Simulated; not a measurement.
# InAs: Ga on a In site, part 2 of 4

Aim: put Ga on a In site into a supercell of InAs, relax it, and see where its spin, its levels and any extra charge sit.

DFT PBE, scalar-relativistic, plane waves, PAW.

### Step 4. The neutral defect

The COD entry's cell or inner coordinates are ideal or old and differ from later refinements, so a difference from it is no clean test against experiment.

File input.yaml:

```yaml
crystal:
  lattice:
    - [0.0, 9.054, 9.054]
    - [9.054, 0.0, 9.054]
    - [9.054, 9.054, 0.0]
  atoms:
    - { symbol: Ga, position: [-0.0001703494, -6.7838e-05, 0.0002979324], spin: 0.2 }
    - { symbol: In, position: [0.0007560397, 0.0006768115, 0.3300408321] }
    - { symbol: In, position: [0.0005736798, 0.0007317146, 0.6687174935] }
    - { symbol: In, position: [0.0005983536, 0.3302632622, 0.0005243216] }
    - { symbol: In, position: [0.000889909, 0.3330431944, 0.3330931196] }
    - { symbol: In, position: [0.000532758, 0.3300905136, 0.6688926321] }
    - { symbol: In, position: [0.0006570857, 0.6686220256, 0.000739878] }
    - { symbol: In, position: [0.0005194312, 0.6685373059, 0.330502549] }
    - { symbol: In, position: [0.0001876638, 0.666790257, 0.6665928882] }
    - { symbol: In, position: [0.3302225667, 0.0005706634, 0.0005279903] }
    - { symbol: In, position: [0.3329951785, 0.0009257615, 0.3331065544] }
    - { symbol: In, position: [0.3300498539, 0.0007057646, 0.6687681294] }
    - { symbol: In, position: [0.3330034968, 0.3330367174, 0.0009885923] }
    - { symbol: In, position: [0.3329877225, 0.3330586447, 0.3330857773] }
    - { symbol: In, position: [0.3333214281, 0.3333605649, 0.6667380563] }
    - { symbol: In, position: [0.3301024355, 0.6687121333, 0.0006719284] }
    - { symbol: In, position: [0.333321826, 0.6667221143, 0.3333234398] }
    - { symbol: In, position: [0.3332695359, 0.666744913, 0.6668031569] }
    - { symbol: In, position: [0.6686235664, 0.0006581154, 0.0005666143] }
    - { symbol: In, position: [0.668473662, 0.0007555323, 0.3300887514] }
    - { symbol: In, position: [0.6667442215, 0.000299913, 0.6663083871] }
    - { symbol: In, position: [0.6686026442, 0.3303936254, 0.0005076734] }
    - { symbol: In, position: [0.6667727515, 0.3333074039, 0.3332243059] }
    - { symbol: In, position: [0.6666437912, 0.3333759768, 0.6667363775] }
    - { symbol: In, position: [0.6667023763, 0.66676086, -6.1527e-06] }
    - { symbol: In, position: [0.6667162718, 0.6667497774, 0.3333117386] }
    - { symbol: In, position: [0.6665612053, 0.6668435087, 0.6665505544] }
    - { symbol: As, position: [0.0787773881, 0.0788452625, 0.078598002], spin: 0.2 }
    - { symbol: As, position: [0.082878103, 0.0829358079, 0.4171708395] }
    - { symbol: As, position: [0.0786028551, 0.0786863598, 0.764166696], spin: 0.2 }
    - { symbol: As, position: [0.0828745926, 0.4171581561, 0.0828890683] }
    - { symbol: As, position: [0.0828295637, 0.4170131737, 0.4173286247] }
    - { symbol: As, position: [0.0831923792, 0.4167335294, 0.7500113125] }
    - { symbol: As, position: [0.0786426338, 0.7637940598, 0.0790302506], spin: 0.2 }
    - { symbol: As, position: [0.0832398837, 0.7502284466, 0.4165174776] }
    - { symbol: As, position: [0.0831474097, 0.7502632966, 0.7501832719] }
    - { symbol: As, position: [0.4171193183, 0.082873464, 0.082856238] }
    - { symbol: As, position: [0.4169549317, 0.082968514, 0.4171945578] }
    - { symbol: As, position: [0.4166733292, 0.0832614559, 0.7499853997] }
    - { symbol: As, position: [0.4170647156, 0.4172124387, 0.0828792296] }
    - { symbol: As, position: [0.4165666047, 0.416562687, 0.4164998359] }
    - { symbol: As, position: [0.41650326, 0.4165999889, 0.7504262957] }
    - { symbol: As, position: [0.416665398, 0.7501182355, 0.0831335677] }
    - { symbol: As, position: [0.4165394564, 0.7504166321, 0.4165427722] }
    - { symbol: As, position: [0.4165266893, 0.7502557759, 0.7501311327] }
    - { symbol: As, position: [0.7637019285, 0.0789591466, 0.0786392122], spin: 0.2 }
    - { symbol: As, position: [0.7502675603, 0.0832491156, 0.4162364566] }
    - { symbol: As, position: [0.7501229938, 0.0832719044, 0.7500107284] }
    - { symbol: As, position: [0.7501087282, 0.4168108735, 0.0830322937] }
    - { symbol: As, position: [0.7503647005, 0.4165902773, 0.4165100418] }
    - { symbol: As, position: [0.7500756859, 0.4167898101, 0.750000166] }
    - { symbol: As, position: [0.7501666472, 0.7501778294, 0.0831153806] }
    - { symbol: As, position: [0.750038531, 0.7503023347, 0.4164918584] }
    - { symbol: As, position: [0.750054202, 0.7501897581, 0.7498036506] }
magnetization:
  spin_polarized: true
basis:
  ecutwfc: 420
  fft_grid_basis: typed
kpoints:
  mp_grid: { grid: [1, 1, 1] }
hamiltonian:
  xc: pbe
  pseudopotentials: { kind: paw }
scf:
  occupations: { method: gaussian, width: 0.05 }
output:
  forces: true
  stress: false
  eigenvalues: true
  bader: true
  write_density: true
  volumetric_format: npy
  populations: true
```

Started as:

```sh
$ dft run input.yaml --threads 8 --pin off --max-ram 16384MiB --backend cpu --events-out ev --progress --plain --runs-dir out
```

Output:

```text
Warning: RAYON_NUM_THREADS=8 ignored (pool sized by the plan → 8); use --threads N
[... 10 set-up lines as earlier in the session ...]
Crystal: 54 atoms, lattice volume = 1484.402 Å³
Basis set: ecut = 420 eV, 29003 PW (Γ), exchange–correlation on 180×180×180 points (8 copies of the dense FFT grid, shifted against one another)
Bands: 455, of which v1, the nominal top of the filled ones, is band 378 counted from 1 (377 counted from 0)
[... 2 set-up lines as earlier in the session ...]
Magnetic group: BNS 1.1 (UNI 1), of the structure as read, at distance tolerance 1.1e-4 Å
k-points: 1
[... 8 set-up lines as earlier in the session ...]
Starting moments: Σ|m| = 1 μB on 5 of 54 sites
[... 2 set-up lines as earlier in the session ...]
SCF iter   1: F=—  HF=-280450.753511 eV  |F-HF|=—  |Δ(HF+E_count)|=         —  Δρ=1.89e-2 (↑1.86e-2 ↓1.89e-2)  dr2=3.30e1  dr2_m=2.78e-1  M=0.122 μB ∫|m|=0.150 μB  β_m=0.30  ethr=3.10e-3  ⟨swp⟩=7.0  Hψ=3835  notcnv=0
preconditioner: auto → Resta (q_TF=auto, 2.438 Å⁻¹)  ε∞=3.5  [insulator: Δε(μ)=0.088 eV  Ē_g=13.520 eV  σ=0.050 eV  W_gap=0.77  n_scr=338 (ndim 8)  ℏωp=21.2 eV  f_vac=0.007  D(μ)=29.46/eV (n_scr^D=168)  ε∞_Penn≈3.5]
spin=Collinear: Resta preconditioning applied to the charge; magnetization (m = ρ↑ − ρ↓) channel mixes plain (no charge-response kernel on spin).
SCF iter   2: F=—  HF=-280445.148954 eV  |F-HF|=—  |Δ(HF+E_count)|=    5.60e0  Δρ=1.28e-2 (↑1.27e-2 ↓1.28e-2)  dr2=1.33e1  dr2_m=1.38e-1  M=0.209 μB ∫|m|=0.228 μB  β_m=0.30  ethr=3.10e-3  ⟨swp⟩=2.0  Hψ=1064  notcnv=0  defer=136
SCF iter   3: F=—  HF=-280442.256222 eV  |F-HF|=—  |Δ(HF+E_count)|=    2.89e0  Δρ=5.39e-3 (↑5.28e-3 ↓5.39e-3)  dr2=1.21e0  dr2_m=6.81e-2  M=0.189 μB ∫|m|=0.209 μB  β_m=0.30  ethr=1.76e-3  ⟨swp⟩=2.0  Hψ=1006  notcnv=0  defer=136
SCF iter   4: F=—  HF=-280442.378781 eV  |F-HF|=—  |Δ(HF+E_count)|=   1.23e-1  Δρ=2.58e-3 (↑2.49e-3 ↓2.58e-3)  dr2=2.99e-1  dr2_m=3.38e-2  M=0.174 μB ∫|m|=0.191 μB  β_m=0.30  ethr=1.60e-4  ⟨swp⟩=2.0  Hψ=1822  notcnv=0  defer=136
SCF iter   5: F=—  HF=-280442.332907 eV  |F-HF|=—  |Δ(HF+E_count)|=   4.59e-2  Δρ=1.52e-3 (↑1.46e-3 ↓1.52e-3)  dr2=4.65e-2  dr2_m=1.68e-2  M=0.166 μB ∫|m|=0.181 μB  β_m=0.30  ethr=3.96e-5  ⟨swp⟩=2.0  Hψ=1178  notcnv=0  defer=136
SCF iter   6: F=—  HF=-280442.371820 eV  |F-HF|=—  |Δ(HF+E_count)|=   3.89e-2  Δρ=8.70e-4 (↑8.70e-4 ↓8.24e-4)  dr2=6.60e-3  dr2_m=8.30e-3  M=0.159 μB ∫|m|=0.173 μB  β_m=0.30  ethr=6.16e-6  ⟨swp⟩=2.0  Hψ=1548  notcnv=0  defer=136
SCF iter   7: F=—  HF=-280442.373581 eV  |F-HF|=—  |Δ(HF+E_count)|=   1.76e-3  Δρ=6.01e-4 (↑6.01e-4 ↓5.68e-4)  dr2=1.55e-3  dr2_m=4.12e-3  M=0.151 μB ∫|m|=0.165 μB  β_m=0.30  ethr=8.73e-7  ⟨swp⟩=2.0  Hψ=1532  notcnv=0  defer=136
Mixer restart at iter 7: flushing history
spin-set hold released at iteration 7 (site moments contracting): the magnetisation degrees of freedom join the quasi-Newton model from the next iteration; the mixer history was flushed
SCF iter   8: F=—  HF=-280442.374381 eV  |F-HF|=—  |Δ(HF+E_count)|=   8.00e-4  Δρ=4.24e-4 (↑4.24e-4 ↓4.06e-4)  dr2=9.46e-4  dr2_m=2.05e-3  M=0.145 μB ∫|m|=0.157 μB  β_m=0.63  ethr=2.05e-7  ⟨swp⟩=2.0  Hψ=1506  notcnv=0  defer=136
SCF iter   9: F=—  HF=-280442.376334 eV  |F-HF|=—  |Δ(HF+E_count)|=   1.95e-3  Δρ=4.34e-5 (↑4.34e-5 ↓3.92e-5)  dr2=9.17e-5  dr2_m=8.26e-6  M=0.121 μB ∫|m|=0.131 μB  β_m=0.60  ethr=1.25e-7  ⟨swp⟩=2.0  Hψ=1127  notcnv=0  defer=136
SCF iter  10: F=—  HF=-280442.377199 eV  |F-HF|=—  |Δ(HF+E_count)|=   8.65e-4  Δρ=2.24e-5 (↑2.23e-5 ↓2.24e-5)  dr2=3.02e-5  dr2_m=2.11e-6  M=0.112 μB ∫|m|=0.121 μB  β_m=0.80  ethr=1.21e-8  ⟨swp⟩=2.0  Hψ=1532  notcnv=0  defer=136
SCF iter  11: F=—  HF=-280442.377311 eV  |F-HF|=—  |Δ(HF+E_count)|=   1.12e-4  Δρ=1.06e-5 (↑9.01e-6 ↓1.06e-5)  dr2=3.42e-6  dr2_m=9.51e-7  M=0.090 μB ∫|m|=0.097 μB  β_m=0.76  ethr=4.00e-9  ⟨swp⟩=3.0  Hψ=1399  notcnv=0  defer=136
SCF iter  12: F=—  HF=-280442.377315 eV  |F-HF|=—  |Δ(HF+E_count)|=   4.27e-6  Δρ=8.05e-6 (↑7.41e-6 ↓8.05e-6)  dr2=4.04e-7  dr2_m=7.63e-7  M=0.080 μB ∫|m|=0.087 μB  β_m=0.85  ethr=4.53e-10  ⟨swp⟩=3.0  Hψ=1538  notcnv=0  defer=136
SCF iter  13: F=—  HF=-280442.377317 eV  |F-HF|=—  |Δ(HF+E_count)|=   1.93e-6  Δρ=6.68e-6 (↑6.48e-6 ↓6.68e-6)  dr2=1.79e-8  dr2_m=5.84e-7  M=0.070 μB ∫|m|=0.076 μB  β_m=0.93  ethr=1.32e-11  ⟨swp⟩=13.0  Hψ=4814  notcnv=0
SCF iter  14: F=—  HF=-280442.377320 eV  |F-HF|=—  |Δ(HF+E_count)|=   2.40e-6  Δρ=5.40e-6 (↑5.29e-6 ↓5.40e-6)  dr2=5.10e-8  dr2_m=3.78e-7  M=0.056 μB ∫|m|=0.061 μB  β_m=0.96  ethr=2.37e-12  ⟨swp⟩=4.0  Hψ=3048  notcnv=0
SCF iter  15: F=—  HF=-280442.377323 eV  |F-HF|=—  |Δ(HF+E_count)|=   3.01e-6  Δρ=3.11e-6 (↑3.11e-6 ↓3.10e-6)  dr2=1.48e-7  dr2_m=1.16e-7  M=0.031 μB ∫|m|=0.034 μB  β_m=0.98  ethr=2.37e-12  ⟨swp⟩=5.0  Hψ=3498  notcnv=0
SCF iter  16: F=-280442.377324 eV  HF=-280442.377324 eV  |F-HF|=8.78e-8  |Δ(HF+E_count)|=   1.24e-6  Δρ=9.50e-7 (↑9.50e-7 ↓8.37e-7)  dr2=9.17e-8  dr2_m=4.05e-9  M=0.006 μB ∫|m|=0.006 μB  ethr=2.37e-12  ⟨swp⟩=1.0  Hψ=2938  notcnv=0
SCF 1 converged in 16 iterations: F = -280442.377324 eV  dr2 = 9.17e-8
SCF converged after 16 iterations
Magnetization: 0.0056 μB (378.0028 up, 377.9972 down)
Absolute magnetization: 0.0060 μB (∫|ρ↑−ρ↓|, with the PAW one-centre terms)
Spin contamination: 0.0000 ħ² per cell (⟨S²⟩ above its minimum at these occupations)
Per-site moments (μB) at R_I (Å): [(2.467063209183183e-6, 1.018313465523506), (7.825675297337604e-6, 1.0801602853727528), (7.854990618475668e-6, 1.0801804106547528), (7.862592340736164e-6, 1.0803420782209303), (1.0315985428203078e-5, 1.0786182851226798), (7.852363685249375e-6, 1.080058585125929), (7.862272363952784e-6, 1.0803446964899108), (7.827659655695254e-6, 1.0800419562100292), (9.721712242743319e-6, 1.0782380492915373), (7.845317619985712e-6, 1.0801772368400162), (1.0314854256244268e-5, 1.0785439735882532), (7.844386796332883e-6, 1.079948724982016), (1.0324225868426318e-5, 1.0787082947550481), (1.0329102981787362e-5, 1.0785430910739853), (1.0111852322698923e-5, 1.0785642961945845), (7.850355839800721e-6, 1.0800899525483314), (1.0074236188680525e-5, 1.0784903753908537), (1.0115509529015679e-5, 1.0785508678695352), (7.858848182507968e-6, 1.0802923609872919), (7.825935829089782e-6, 1.0800840350283707), (9.727372456641426e-6, 1.0783674259647043), (7.859666066863289e-6, 1.0801552508061896), (1.0080045677674015e-5, 1.0783891826248546), (1.0125817205301844e-5, 1.078585631537016), (9.704380010408578e-6, 1.0779217730727721), (1.0087025082793647e-5, 1.0783740480885398), (9.732552072620117e-6, 1.0782865109915059), (9.760339650285726e-5, 1.0184567615705618), (0.00011636676900613262, 1.0786182851226798), (9.714947667889086e-5, 1.018327102993669), (0.0001168578847696459, 1.0787137049888829), (0.0001164309155160708, 1.0787829891391327), (0.00012059794154923502, 1.0783826375769567), (9.76205783077738e-5, 1.0183567641119275), (0.00012057209933231956, 1.0784628670167327), (0.00012057760625775005, 1.0782380492915373), (0.00011688144158340844, 1.0788631335312269), (0.00011615321172748094, 1.0785430910739853), (0.0001205430991331872, 1.078444112483555), (0.00011671137543487517, 1.0787082947550481), (0.00012743484974198858, 1.078825428576837), (0.00012716576806354635, 1.0786098734402598), (0.00012078991015348909, 1.0782966656319737), (0.0001274150302189523, 1.0787046687986643), (0.00012047947897001406, 1.0782865109915059), (9.7424716918904e-5, 1.018313465523506), (0.00012047491575739167, 1.0783891826248546), (0.00012056104908758087, 1.0783674259647043), (0.00012059029822472537, 1.0779217730727721), (0.00012737649871940853, 1.0788252350689451), (0.00012051264065297383, 1.078368931161983), (0.00012077973168423585, 1.0781490834056648), (0.00012046908050261404, 1.0783740480885398), (0.00012361770997226391, 1.07853509546222)]
Free energy (F): -280442.377324 eV
Harris-Foulkes:  -280442.377324 eV  (|F-HF|=8.78e-8)
Internal energy: -280442.300207 eV  (E = F + TS)
E sigma→0 (E₀):  -280442.338766 eV
Entropy (-TS):   -0.077116 eV (-1.428 meV/atom)
Fermi energy:    7.957345 eV
--- Per-component energies (eV) ---
  E_band       = -8330.899716
  E_kinetic    = 9279.362109
  E_local      = -89328.905846  (includes V_loc(G=0)·N_el)
  E_nonlocal   = -8127.644880
  E_hartree    = 43357.306725
  E_xc         = -7814.725023
  E_vxc        = -4793.343872  (∫ρ·V_xc dr)
  E_paw        = -159593.141752  (= ΣΔE_a)
  E_vpaw       = -2075.007368  (= ΣTr[D̂ρ^β])
  E_aug_tail   = 0.000773  (compensation charges beyond the density's cutoff)
  E_ewald      = -68214.552313
  E_smearing   = -0.077116  (= −TS)
  E_closure    = 0.000000  (closes the sum)
  Σ components = -280442.377324   (vs F -280442.377324, Δ=0.00e0)
--- Forces (eV/Å), atoms counted from 1 ---
  atom   1  Ga     0.00075265     0.00179860     0.00222679
  atom   2  In     0.00550539     0.00326099    -0.00004537
  atom   3  In    -0.00433123    -0.00277409    -0.00022912
  atom   4  In     0.00558491    -0.00107275     0.00599782
  atom   5  In    -0.00097868     0.00050610     0.00407014
  atom   6  In    -0.00199356    -0.00727069     0.00551502
  atom   7  In    -0.00290202    -0.00414311    -0.00139688
  atom   8  In    -0.00371250     0.00202537    -0.00480892
  atom   9  In     0.00210435    -0.00325030    -0.00447138
  atom  10  In     0.00004843     0.00401476     0.00704974
  atom  11  In    -0.00310329    -0.00523896     0.00405467
  atom  12  In    -0.00622674    -0.00309542     0.00282551
  atom  13  In    -0.00016138     0.00335707    -0.00259901
  atom  14  In    -0.00087999    -0.00528716    -0.00027728
  atom  15  In    -0.00299822    -0.00428811     0.00051314
  atom  16  In    -0.00557702     0.00197663     0.00007041
  atom  17  In    -0.00402086     0.00114664     0.00189262
  atom  18  In    -0.00270921    -0.00397555     0.00238137
  atom  19  In    -0.00212184    -0.00488245    -0.00267188
  atom  20  In     0.00351005    -0.00128816    -0.00442301
  atom  21  In    -0.00091506     0.00367322    -0.00385345
  atom  22  In     0.00400048    -0.00620280    -0.00086111
  atom  23  In     0.00388135    -0.00476640     0.00207224
  atom  24  In    -0.00242607    -0.00082169     0.00226543
  atom  25  In    -0.00182500    -0.00715032     0.00574319
  atom  26  In    -0.00363111    -0.00432405    -0.00245398
  atom  27  In     0.00131884     0.00380098     0.00145975
  atom  28  As    -0.00390586    -0.00243474    -0.00549902
  atom  29  As    -0.00082847    -0.00078321    -0.00481116
  atom  30  As    -0.00118794     0.00060391    -0.00180468
  atom  31  As    -0.00033519    -0.00104491    -0.00318329
  atom  32  As     0.00352066    -0.00128774     0.00129016
  atom  33  As     0.00140711     0.00451988    -0.00250408
  atom  34  As     0.00094042    -0.00492570     0.00316210
  atom  35  As     0.00117158    -0.00171948     0.00024465
  atom  36  As     0.00435479     0.00442074     0.00052601
  atom  37  As     0.00120468     0.00072997    -0.00188731
  atom  38  As    -0.00052914     0.00692741     0.00043451
  atom  39  As     0.00410445     0.00230793    -0.00267036
  atom  40  As     0.00033334     0.00199627     0.00164650
  atom  41  As     0.00031655     0.00260434     0.00027426
  atom  42  As     0.00264232     0.00159086    -0.00028989
  atom  43  As     0.00460086    -0.00290818    -0.00183271
  atom  44  As     0.00308151     0.00281376    -0.00054533
  atom  45  As     0.00524096     0.00009822    -0.00384756
  atom  46  As    -0.00453613     0.00357540     0.00064756
  atom  47  As    -0.00098022     0.00236013     0.00060796
  atom  48  As     0.00364670     0.00392390    -0.00047820
  atom  49  As    -0.00670236     0.00739592    -0.00501707
  atom  50  As     0.00012283     0.00141001    -0.00014717
  atom  51  As     0.00013845     0.00405777    -0.00299862
  atom  52  As     0.00485907     0.00416804     0.00481307
  atom  53  As    -0.00050708     0.00146253     0.00421661
  atom  54  As     0.00163262     0.00240912    -0.00039400
  max |Σ_I F_I| component: 8.35e-7 eV/Å
--- Band table (eV) ---
[... 2 lines left out ...]
--- Löwdin populations: 54 sites ---
  site symbol       q [e]    m [muB]
     0     Ga     12.8956    -0.0000
     1     In     12.6660    -0.0000
     2     In     12.6660    -0.0000
     3     In     12.6661    -0.0000
     4     In     12.6648    -0.0000
     5     In     12.6660    -0.0000
     6     In     12.6661    -0.0000
     7     In     12.6660    -0.0000
     8     In     12.6664    -0.0000
     9     In     12.6661    -0.0000
    10     In     12.6647    -0.0000
    11     In     12.6660    -0.0000
    12     In     12.6648    -0.0000
    13     In     12.6647    -0.0000
    14     In     12.6630    -0.0000
    15     In     12.6660    -0.0000
    16     In     12.6629    -0.0000
    17     In     12.6630    -0.0000
    18     In     12.6660    -0.0000
    19     In     12.6660    -0.0000
    20     In     12.6664    -0.0000
    21     In     12.6660    -0.0000
    22     In     12.6630    -0.0000
    23     In     12.6630    -0.0000
    24     In     12.6663    -0.0000
    25     In     12.6630    -0.0000
    26     In     12.6663    -0.0000
    27     As     15.2388     0.0002
    28     As     15.3020     0.0002
    29     As     15.2388     0.0002
    30     As     15.3020     0.0002
    31     As     15.3021     0.0002
    32     As     15.2979     0.0002
    33     As     15.2388     0.0002
    34     As     15.2979     0.0002
    35     As     15.2979     0.0002
    36     As     15.3020     0.0002
    37     As     15.3021     0.0002
    38     As     15.2979     0.0002
    39     As     15.3020     0.0002
    40     As     15.2988     0.0002
    41     As     15.2987     0.0002
    42     As     15.2979     0.0002
    43     As     15.2988     0.0002
    44     As     15.2979     0.0002
    45     As     15.2388     0.0002
    46     As     15.2979     0.0002
    47     As     15.2979     0.0002
    48     As     15.2979     0.0002
    49     As     15.2988     0.0002
    50     As     15.2979     0.0002
    51     As     15.2979     0.0002
    52     As     15.2979     0.0002
    53     As     15.2973     0.0002
  spilling = 0.001290 (of n_electrons = 756.000000)
--- Bader charges: 54 sites ---
  site symbol  charge [e]  shift [e]    m [muB]
     0     Ga      0.7219     0.0003     0.0000
     1     In      0.7849     0.0024     0.0000
     2     In      0.7849     0.0024     0.0000
     3     In      0.7848     0.0024     0.0000
     4     In      0.7845     0.0025     0.0000
     5     In      0.7849     0.0024     0.0000
     6     In      0.7848     0.0023     0.0000
     7     In      0.7849     0.0024     0.0000
     8     In      0.7870     0.0025     0.0000
     9     In      0.7848     0.0024     0.0000
    10     In      0.7845     0.0025     0.0000
    11     In      0.7849     0.0024     0.0000
    12     In      0.7845     0.0025     0.0000
    13     In      0.7845     0.0025     0.0000
    14     In      0.7895     0.0025     0.0000
    15     In      0.7848     0.0024     0.0000
    16     In      0.7895     0.0025     0.0000
    17     In      0.7895     0.0025     0.0000
    18     In      0.7848     0.0023     0.0000
    19     In      0.7849     0.0024     0.0000
    20     In      0.7870     0.0025     0.0000
    21     In      0.7849     0.0024     0.0000
    22     In      0.7895     0.0025     0.0000
    23     In      0.7895     0.0025     0.0000
    24     In      0.7871     0.0025     0.0000
    25     In      0.7895     0.0025     0.0000
    26     In      0.7871     0.0025     0.0000
    27     As     -0.7637     0.0016     0.0002
    28     As     -0.7885     0.0024     0.0002
    29     As     -0.7638     0.0016     0.0002
    30     As     -0.7884     0.0024     0.0002
    31     As     -0.7886     0.0024     0.0002
    32     As     -0.7867     0.0025     0.0002
    33     As     -0.7638     0.0016     0.0002
    34     As     -0.7866     0.0025     0.0002
    35     As     -0.7867     0.0025     0.0002
    36     As     -0.7886     0.0024     0.0002
    37     As     -0.7885     0.0024     0.0002
    38     As     -0.7867     0.0025     0.0002
    39     As     -0.7885     0.0024     0.0002
    40     As     -0.7882     0.0025     0.0002
    41     As     -0.7881     0.0025     0.0002
    42     As     -0.7866     0.0025     0.0002
    43     As     -0.7882     0.0025     0.0002
    44     As     -0.7867     0.0025     0.0002
    45     As     -0.7638     0.0016     0.0002
    46     As     -0.7866     0.0025     0.0002
    47     As     -0.7867     0.0025     0.0002
    48     As     -0.7866     0.0025     0.0002
    49     As     -0.7882     0.0025     0.0002
    50     As     -0.7867     0.0025     0.0002
    51     As     -0.7867     0.0025     0.0002
    52     As     -0.7866     0.0025     0.0002
    53     As     -0.7843     0.0025     0.0002
  estimated error of the sums over rays = 2.7e-4 e
```

Run time: 3.7 min. Hardware: 8 threads of Arm Neoverse N1, shared host; peak memory 3.9 GiB.

Density of the defect cell less that of the perfect one in a lattice plane of the grid's cell (edges 12.80 and 12.80 Å, at 0.000 of the third edge), which holds Ga and In.

Values in e/Å³, 12 rows by 12 columns:
```
-0.13 -0.13  0.00  0.00  0.01 -0.03  0.00  0.00 -0.03  0.01  0.00  0.00
 0.03  0.12  0.03  0.00  0.00  0.00  0.00  0.00  0.00  0.00  0.00  0.00
 0.05  0.00  0.00  0.05  0.01  0.00  0.00  0.00  0.00  0.00  0.00  0.01
-0.07  0.02 -0.02  0.02 -0.07 -0.03  0.00  0.00  0.00  0.00  0.00 -0.03
-0.04 -0.01  0.00  0.00 -0.01 -0.04  0.00  0.00  0.00  0.00  0.00  0.00
 0.00  0.00  0.00  0.00  0.00  0.00  0.00  0.00  0.00  0.00  0.00  0.00
-0.04  0.00  0.00  0.00  0.00  0.00  0.00 -0.04 -0.03  0.00  0.00 -0.03
-0.07 -0.01  0.00  0.00  0.00  0.00  0.00 -0.01 -0.06  0.01  0.00  0.01
 0.05  0.03  0.00  0.00  0.00  0.00  0.00  0.00  0.02  0.05  0.00  0.00
 0.03  0.00 -0.02  0.00  0.00  0.00  0.00  0.00 -0.02  0.00  0.03  0.00
-0.13  0.12  0.00  0.02 -0.01  0.00  0.00 -0.01  0.02  0.00  0.12 -0.13
36.25 -0.13  0.03  0.05 -0.06 -0.04  0.00 -0.04 -0.06  0.05  0.03 -0.13
```
Columns run along the first of these edges and rows up along the second, over one cell in 12 and 12 even steps from the bottom left corner. Atoms in the plane (fractional): Ga at (1.00, 0.00), In at (0.00, 0.33), In at (0.00, 0.67), In at (0.33, 0.00), In at (0.33, 0.33), In at (0.33, 0.67), In at (0.67, 0.00), In at (0.67, 0.33), In at (0.67, 0.67).

(Part 2 of 4 ends here.)
